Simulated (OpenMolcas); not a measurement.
# Rh⁵⁺ among point charges: CASSCF and CASPT2 levels and susceptibility

How does a field of 6 point charges split the states of Rh⁵⁺, and what χT follows?

Program: OpenMolcas 26.06. Level of theory: state-averaged CASSCF and CASPT2, spin-orbit coupling by RASSI with atomic mean-field integrals. These are calculated values, not measurements, unless marked.

### 1 What is computed

| Quantity | Value |
| --- | --- |
| Species | Rh⁵⁺ (rhodium, Z = 45, 40 electrons) |
| Basis | ANO-RCC-VDZP [6s5p3d1f], 43 functions |
| Scalar Hamiltonian | DKH2, point nucleus |
| Inactive shells | 1s 2s 2p 3s 3p 3d 4s 4p |
| Active space | 4 electrons in 5 orbitals (4d) |
| Some configurations of this space | 4d4 |
| Orbitals | optimised for each spin and parity, averaged over all roots |

The outer shells:

4d4
```
4d [↑ ][↑ ][↑ ][↑ ][  ]
```

The ion sits among 6 point charges of -1.5 e arranged as a tetragonal octahedron (D4h), 2.04 Å from the ion, with the axial distance 1.897 Å.

Each step is its own input file, run in one work folder so that later steps find the files of earlier ones. Labels, J, g values, rates, χT and fits are worked out afterwards by a script from the matrices that RASSI stores. The input lists half of the charges; inversion (Group=XYZ) makes the rest.

### 2 One- and two-electron integrals

The input, a.inp:

```
&GATEWAY
Coord
1

Rh 0.0 0.0 0.0
Basis=ANO-RCC-VDZP
Group=XYZ
NoMove
AngMom=0.0 0.0 0.0
AMFI
XField
3 Angstrom 0
2.040000 0.000000 0.000000 -1.500000
0.000000 2.040000 0.000000 -1.500000
0.000000 0.000000 1.897200 -1.500000
&SEWARD
```

Run with:

```console
> OMP_NUM_THREADS=1 MOLCAS_MEM=1689 MOLCAS_PROJECT=a pymolcas a.inp > a.log
```

Output:

```text
Basis set label: RH.ANO-RCC...6S5P3D1F.

      Electronic valence basis set:
      ------------------
      Associated Effective Charge  45.000000 au
      Associated Actual Charge     45.000000 au
      Nuclear Model: Point charge

      Shell  nPrim  nBasis  Cartesian Spherical Contaminant
         s      21       6        X
         p      18       5        X
         d      13       3                 X
         f       6       1                 X
                  Relativistic Douglas-Kroll-Hess integrals:
                    - DKH order of Hamiltonian: 2
                    - DKH order of Properties : 0
                  Atomic mean-field integrals
```

### 3 Reference wave functions, quintets of even parity, 5 roots

The input, a.inp:

```
&RASSCF
FileOrb=start.orb
Symmetry=1
Spin=5
nActEl=4 0 0
Inactive=9 9
Ras2=5 0
CIRoot=5 5 1
SDav=5
CIMx=300
Iter=120 100
PrWF=0.3
OrbListing=Nothing
MaxOrb=0
>>> COPY $Project.JobIph JOB001
```

start.orb holds the contracted functions of the basis, ordered by shell, or the orbitals of the step before.

Output, cut to the lines that bear on the results:

```text
[...]
      Number of active orbitals                  5
[...]
      Spin quantum number                      2.0
[...]
      Active orbitals                            5   0
[...]
      Number of CSFs                             5
      Number of root(s) required                 5
[...]
      Convergence after  7 iterations
[...]
      Natural orbitals and occupation numbers for root  1
      sym 1:   1.000000   1.000000  -0.000000   1.000000   1.000000
      Natural orbitals and occupation numbers for root  2
      sym 1:   1.000000   1.000000   1.000000   1.000000  -0.000000
      Natural orbitals and occupation numbers for root  3
      sym 1:   1.000000   1.000000   1.000000   0.000000   1.000000
::    RASSCF root number  1 Total energy:  -4786.62002456
::    RASSCF root number  2 Total energy:  -4786.60616580
::    RASSCF root number  3 Total energy:  -4786.59659689
::    RASSCF root number  4 Total energy:  -4786.59659689
::    RASSCF root number  5 Total energy:  -4786.58938866
```

### 4 Reference wave functions, triplets of even parity, 45 roots

The input, a.inp:

```
&RASSCF
FileOrb=start.orb
Symmetry=1
Spin=3
nActEl=4 0 0
Inactive=9 9
Ras2=5 0
CIRoot=45 45 1
SDav=45
CIMx=300
Iter=120 100
PrWF=0.3
OrbListing=Nothing
MaxOrb=0
>>> COPY $Project.JobIph JOB002
```

Output, cut to the lines that bear on the results:

```text
[...]
      Number of active orbitals                  5
[...]
      Spin quantum number                      1.0
[...]
      Active orbitals                            5   0
[...]
      Number of CSFs                            45
      Number of root(s) required                45
[...]
      Convergence after  7 iterations
[...]
      Natural orbitals and occupation numbers for root  1
      sym 1:   1.767358   0.117892   0.999980   0.999980   0.114790
      Natural orbitals and occupation numbers for root  2
      sym 1:   1.007326   0.057138   1.629608   0.989259   0.316669
      Natural orbitals and occupation numbers for root  3
      sym 1:   1.629608   0.057138   1.007326   0.989259   0.316669
::    RASSCF root number  1 Total energy:  -4786.52834206
::    RASSCF root number  2 Total energy:  -4786.52454808
::    RASSCF root number  3 Total energy:  -4786.52454808
[...]
::    RASSCF root number 27 Total energy:  -4786.46977149
::    RASSCF root number 28 Total energy:  -4786.46773414
::    RASSCF root number 29 Total energy:  -4786.46583019
::    RASSCF root number 30 Total energy:  -4786.46583019
```

### 5 Reference wave functions, singlets of even parity, 50 roots

The input, a.inp:

```
&RASSCF
FileOrb=start.orb
Symmetry=1
Spin=1
nActEl=4 0 0
Inactive=9 9
Ras2=5 0
CIRoot=50 50 1
SDav=50
CIMx=300
Iter=120 100
PrWF=0.3
OrbListing=Nothing
MaxOrb=0
>>> COPY $Project.JobIph JOB003
```

Output, cut to the lines that bear on the results:

```text
[...]
      Number of active orbitals                  5
[...]
      Spin quantum number                      0.0
[...]
      Active orbitals                            5   0
[...]
      Number of CSFs                            50
      Number of root(s) required                50
[...]
      Convergence after  6 iterations
[...]
      Natural orbitals and occupation numbers for root  1
      sym 1:   1.577535   0.995845   0.995845   0.061238   0.369537
      Natural orbitals and occupation numbers for root  2
      sym 1:   1.438479   0.999970   0.999970   0.057357   0.504226
      Natural orbitals and occupation numbers for root  3
      sym 1:   1.112293   1.733877   0.865399   0.085196   0.203235
::    RASSCF root number  1 Total energy:  -4786.48077409
::    RASSCF root number  2 Total energy:  -4786.47964351
::    RASSCF root number  3 Total energy:  -4786.47472290
[...]
::    RASSCF root number 27 Total energy:  -4786.40416648
::    RASSCF root number 28 Total energy:  -4786.40416648
::    RASSCF root number 29 Total energy:  -4786.39606780
::    RASSCF root number 30 Total energy:  -4786.39606780
```

### 6 RASSI: spin-orbit coupling between the states

The input, a.inp:

```
&RASSI
NrOfJobIphs=3 5 45 50
1 2 3 4 5
1 2 3 4 5 6 7 8 9 10 11 12 13 14 15 16 17 18 19 20 21 22 23 24 25 26 27
28 29 30 31 32 33 34 35 36 37 38 39 40 41 42 43 44 45
1 2 3 4 5 6 7 8 9 10 11 12 13 14 15 16 17 18 19 20 21 22 23 24 25 26 27
28 29 30 31 32 33 34 35 36 37 38 39 40 41 42 43 44 45 46 47 48 49 50
IphNames
JOB001
JOB002
JOB003
EJob
SpinOrbit
DIPRint=1.0
SOCoupling=1000.0
Subsets=2
Property=9
'ANGMOM' 1 'ANGMOM' 2 'ANGMOM' 3 'MLTPL  1' 1 'MLTPL  1' 2 'MLTPL  1' 3
'AMFI' 1 'AMFI' 2 'AMFI' 3
SOProperty=3
'ANGMOM' 1 'ANGMOM' 2 'ANGMOM' 3
```

Output:

```text
SPIN-FREE ENERGIES:
  (Shifted by EMIN (a.u.) =      -4786.6200245644)

 SF State       Relative EMIN(au)   Rel lowest level(eV)    D:o, cm**(-1)      L_eff

     1             0.0000000000        0.0000000000              0.0000         2.0
     2             0.0138587670        0.3771162625           3041.6478         2.0
     3             0.0234276729        0.6374994574           5141.7799         2.0
     4             0.0234276729        0.6374994574           5141.7799         2.0
     5             0.0306359010        0.8336453363           6723.8031         2.0
     6             0.0916825084        2.4948081492          20121.9847         4.4
     7             0.0954764798        2.5980473700          20954.6652         4.5
     8             0.0954764798        2.5980473700          20954.6652         4.5
     9             0.1016680032        2.7665273039          22313.5475         4.9
    10             0.1076840820        2.9302331482          23633.9242         4.9
    11             0.1100923228        2.9957647183          24162.4720         4.3
    12             0.1109779999        3.0198652204          24356.8556         3.6
    13             0.1109779999        3.0198652204          24356.8556         3.6
    14             0.1137894506        3.0963686911          24973.8977         3.8
    15             0.1139327757        3.1002687668          25005.3540         4.4
    16             0.1139327757        3.1002687668          25005.3540         4.4
    17             0.1211096091        3.2955603525          26580.4868         3.2
    18             0.1254617568        3.4139883246          27535.6728         3.9
    19             0.1255491061        3.4163652196          27554.8438         4.5
    20             0.1255491061        3.4163652196          27554.8438         4.5
    21             0.1261477950        3.4326563750          27686.2408         4.1
    22             0.1298812014        3.5342475384          28505.6288         3.8
    23             0.1298812014        3.5342475384          28505.6288         3.8
    24             0.1348630543        3.6698106613          29599.0191         3.9
    25             0.1369199245        3.7257809501          30050.4500         4.0
    26             0.1372481790        3.7347132111          30122.4935         4.0
    27             0.1389434491        3.7808438604          30494.5623         4.0
    51             0.1392504780        3.7891985430          30561.9473         5.5
    29             0.1393743125        3.7925682493          30589.1259         3.5
    28             0.1393743125        3.7925682493          30589.1259         3.5
    52             0.1403810578        3.8199631860          30810.0809         5.8
    53             0.1453016690        3.9538598385          31890.0302         5.2
    54             0.1453016690        3.9538598385          31890.0302         5.2
    30             0.1455925751        3.9617757964          31953.8768         3.2
    31             0.1455925751        3.9617757964          31953.8768         3.2
    55             0.1464693834        3.9856349650          32146.3139         5.7
    32             0.1502530701        4.0885943239          32976.7372         3.9
    33             0.1522904260        4.1440336040          33423.8851         2.9
    56             0.1541026507        4.1933467500          33821.6225         4.8
    34             0.1541943742        4.1958426744          33841.7534         3.8
Eigenvalues of complex Hamiltonian:
   -----------------------------------
  (Shifted by EMIN (a.u.) =      -4786.6200245644)

 SO State       Relative EMIN(au)   Rel lowest level(eV)    D:o, cm**(-1)     J-value

     1            -0.0058157696        0.0000000000              0.0000         1.9
     2            -0.0047697303        0.0284641812            229.5791         2.0
     3            -0.0047697303        0.0284641812            229.5791         2.0
     4            -0.0023506307        0.0942912335            760.5101         2.0
     5            -0.0022975880        0.0957345989            772.1516         2.0
     6             0.0069178662        0.3464998824           2794.7100         1.1
     7             0.0074989148        0.3623110212           2922.2355         1.6
     8             0.0098343584        0.4258616803           3434.8061         1.8
     9             0.0098343584        0.4258616803           3434.8061         1.8
    10             0.0109468410        0.4561338724           3678.9678         2.0
    11             0.0188772226        0.6719305492           5419.4854         2.5
    12             0.0188772226        0.6719305492           5419.4854         2.5
    13             0.0209956677        0.7295763760           5884.4303         2.9
    14             0.0216167040        0.7464756354           6020.7320         2.1
    15             0.0223621869        0.7667612596           6184.3466         2.4
    16             0.0223621869        0.7667612596           6184.3466         2.4
    17             0.0227753288        0.7780034242           6275.0208         3.5
    18             0.0254356481        0.8503944000           6858.8934         2.9
    19             0.0254356481        0.8503944000           6858.8934         2.9
    20             0.0257338879        0.8585099165           6924.3495         3.3
    21             0.0316046226        1.0182607462           8212.8268         3.2
    22             0.0316946310        1.0207099997           8232.5813         1.7
    23             0.0317116824        1.0211739922           8236.3237         2.8
    24             0.0317116824        1.0211739922           8236.3237         2.8
    25             0.0317185927        1.0213620305           8237.8403         1.8
    26             0.0833209369        2.4255333515          19563.2458         2.3
    27             0.0875088762        2.5394929851          20482.3922         2.8
    28             0.0875088762        2.5394929851          20482.3922         2.8
    29             0.0898062328        2.6020072432          20986.6037         3.5
    30             0.0910462505        2.6357498429          21258.7562         3.0
    31             0.0913631054        2.6443719044          21328.2978         3.4
    32             0.0913631054        2.6443719044          21328.2978         3.4
    33             0.0914348052        2.6463229556          21344.0341         3.5
    34             0.0931124104        2.6919729176          21712.2258         3.6
    35             0.0967525122        2.7910251343          22511.1359         2.6
    36             0.0987140213        2.8444005166          22941.6373         3.2
    37             0.0987140213        2.8444005166          22941.6373         3.2
    38             0.1019300621        2.9319134434          23647.4767         3.8
    39             0.1037827439        2.9823274832          24054.0934         2.8
    40             0.1037934271        2.9826181892          24056.4381         4.1
    41             0.1037934271        2.9826181891          24056.4381         4.1
Weights of the five most important spin-orbit-free states for each spin-orbit state.

 SO State  Total energy (au)           Spin-free states, spin, and weights
 -------------------------------------------------------------------------------------------------------
    1        -0.005816       1 2.0  0.8266    3 2.0  0.0620    4 2.0  0.0620    2 2.0  0.0174   14 1.0  0.0062
    2        -0.004770       1 2.0  0.8715    3 2.0  0.0573    4 2.0  0.0447    2 2.0  0.0063   14 1.0  0.0043
    3        -0.004770       1 2.0  0.8715    4 2.0  0.0573    3 2.0  0.0447    2 2.0  0.0063   14 1.0  0.0043
    4        -0.002351       1 2.0  0.9468    4 2.0  0.0185    3 2.0  0.0185    2 2.0  0.0064   29 1.0  0.0014
    5        -0.002298       1 2.0  0.9550    3 2.0  0.0171    4 2.0  0.0171   29 1.0  0.0013   28 1.0  0.0013
    6         0.006918       2 2.0  0.7473    5 2.0  0.1369    4 2.0  0.0461    3 2.0  0.0461   12 1.0  0.0053
    7         0.007499       2 2.0  0.7557    5 2.0  0.1315    1 2.0  0.0575    4 2.0  0.0164    3 2.0  0.0164
    8         0.009834       2 2.0  0.8218    5 2.0  0.0503    4 2.0  0.0469    3 2.0  0.0467    1 2.0  0.0212
    9         0.009834       2 2.0  0.8218    5 2.0  0.0503    3 2.0  0.0469    4 2.0  0.0467    1 2.0  0.0212
   10         0.010947       2 2.0  0.8805    4 2.0  0.0452    3 2.0  0.0452    1 2.0  0.0191   38 1.0  0.0026
   11         0.018877       3 2.0  0.4726    4 2.0  0.4709    1 2.0  0.0332    2 2.0  0.0107   33 1.0  0.0043
   12         0.018877       4 2.0  0.4726    3 2.0  0.4709    1 2.0  0.0332    2 2.0  0.0107   33 1.0  0.0043
```

These steps: 36 s of run time, 1 thread of Arm Neoverse N1, shared host.

Spin-free states, with their symmetry labels:

| state | degeneracy | E (cm-1) | free-ion L (%) |
| --- | --- | --- | --- |
| 5A1 | 1 | 0 | D (100) |
| 5B1 | 1 | 3042 | D (100) |
| 5E | 2 | 5142 | D (100) |
| 5B2 | 1 | 6724 | D (100) |
| 3A2 | 1 | 20122 | H (63) |
| 3E | 2 | 20955 | H (73) |
| 3A1 | 1 | 22314 | H (90) |
| 3B1 | 1 | 23634 | H (92) |
| 3B2 | 1 | 24162 | H (58) |
| 3E | 2 | 24357 | P (41) |
| 3A2 | 1 | 24974 | H (53) |
| 3E | 2 | 25005 | H (66) |
| 3B1 | 1 | 26580 | F (92) |
| 3A1 | 1 | 27536 | G (95) |
| 3E | 2 | 27555 | H (63) |
| 3A2 | 1 | 27686 | H (57) |
| 3E | 2 | 28506 | F (56) |
| 3B2 | 1 | 29599 | F (56) |
| 3A1 | 1 | 30050 | G (84) |
| 3B1 | 1 | 30122 | G (98) |
| 3A2 | 1 | 30495 | G (80) |
| 1B2 | 1 | 30562 | I (74) |
| 3E | 2 | 30589 | G (53) |
| 1B1 | 1 | 30810 | I (91) |

With spin-orbit coupling:

```csv
E (cm-1),Degeneracy,Label,2S+1,g
0.0,1,A1,5,
229.6,2,E,5,0.00 0.00 3.94
760.5,1,B1,5,
772.2,1,B2,5,
2795,1,A2,5,
2922,1,A1,5,
3435,2,E,5,0.00 0.00 1.72
3679,1,B1,5,
5419,2,E,5,0.00 0.00 5.58
5884,1,A2,5,
6021,1,B2,5,
6184,2,E,5,0.00 0.00 3.10
6275,1,A1,5,
6859,2,E,5,0.00 0.00 4.87
6924,1,B1,5,
8213,1,B2,5,
8233,1,A2,5,
8236,2,E,5,0.00 0.00 5.78
8238,1,A1,5,
19563,1,A1,3,
20482,2,E,3,0.00 0.00 1.21
20987,1,B2,3,
21259,1,A1,3,
21328,2,E,3,0.00 0.00 3.42
```

The table of states holds 24 of 76 computed; the rest, higher up, is left out. Principal g values are given for doublets only; a zero marks a field direction without first-order Zeeman splitting.

Powder χT (cm³ K/mol): 0.02 at 2 K, 0.05 at 5 K, 0.10 at 10 K, 0.20 at 20 K, 0.49 at 50 K, 0.92 at 100 K, 1.20 at 150 K, 1.37 at 200 K, 1.49 at 250 K, 1.57 at 300 K.

Orbitals of the lowest block (energies include the constant potential of the surroundings):

| shell | space | energy (hartree) | mean occupation | ⟨r²⟩ (bohr²) |
| --- | --- | --- | --- | --- |
| 1s | inactive | -857.7577 | 2.000 | 0.00140 |
| 2s | inactive | -127.6661 | 2.000 | 0.0236 |
| 2p | inactive | -114.2737 | 6.000 | 0.0187 |
| 3s | inactive | -24.3598 | 2.000 | 0.172 |
| 3p | inactive | -19.8296 | 6.000 | 0.175 |
| 3d | inactive | -12.5621 | 10.000 | 0.162 |
| 4s | inactive | -3.8917 | 2.000 | 1.08 |
| 4p | inactive | -2.4596 | 6.000 | 1.24 |
| 4d | RAS2 |  | 4.000 | 1.82 |

(Part 1 of 2 ends here.)
